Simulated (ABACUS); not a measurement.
RuW in ABACUS: the effect of functional

The system is RuW.

```
W Ru
1.0
     2.78513    0.00000    0.00000
    -1.39257    2.41200    0.00000
     0.00000    0.00000    4.49179
W Ru
1 1
Direct
  0.66667 0.33333 0.00000
  0.00000 0.00000 0.50000
```

The cell comes from a database or a generator and needn't be the stable form of this composition.

The cell isn't the ideal one: volume scaled by 1.02.

Alike in all runs:

- Program: ABACUS 3.10.1
- Task: equation of state
- Potentials or basis: SG15 ONCV 1.2 PBE
- Cutoff: 1143 eV
- Density cutoff: 4572 eV
- Basis: plane waves
- k mesh: 8 × 8 × 4
- Occupations: fermi-dirac, width 0.05 eV
- Spin: no spin polarisation

```tsv
functional	pressure (GPa)
LDA	-22.3
PBEsol	?
BLYP	5.6
AM05	-13.9
TPSS	-7.8
SCAN	-18.2
```

Q: What does the run with functional PBEsol give?

A: Pressure -12.7 GPa.

Caveats: the potentials were made for another functional, which shifts forces and pressure.

Runs at the PBE level aren't shown here.

Run times: 6 timed runs behind this (inputs of 2 atoms) needed 4.3 to 12 s of wall time each (median 4.5 s), on 4 MPI ranks of AMD EPYC 9R45 (Zen 5). The hosts were shared with other jobs, which can slow a run.
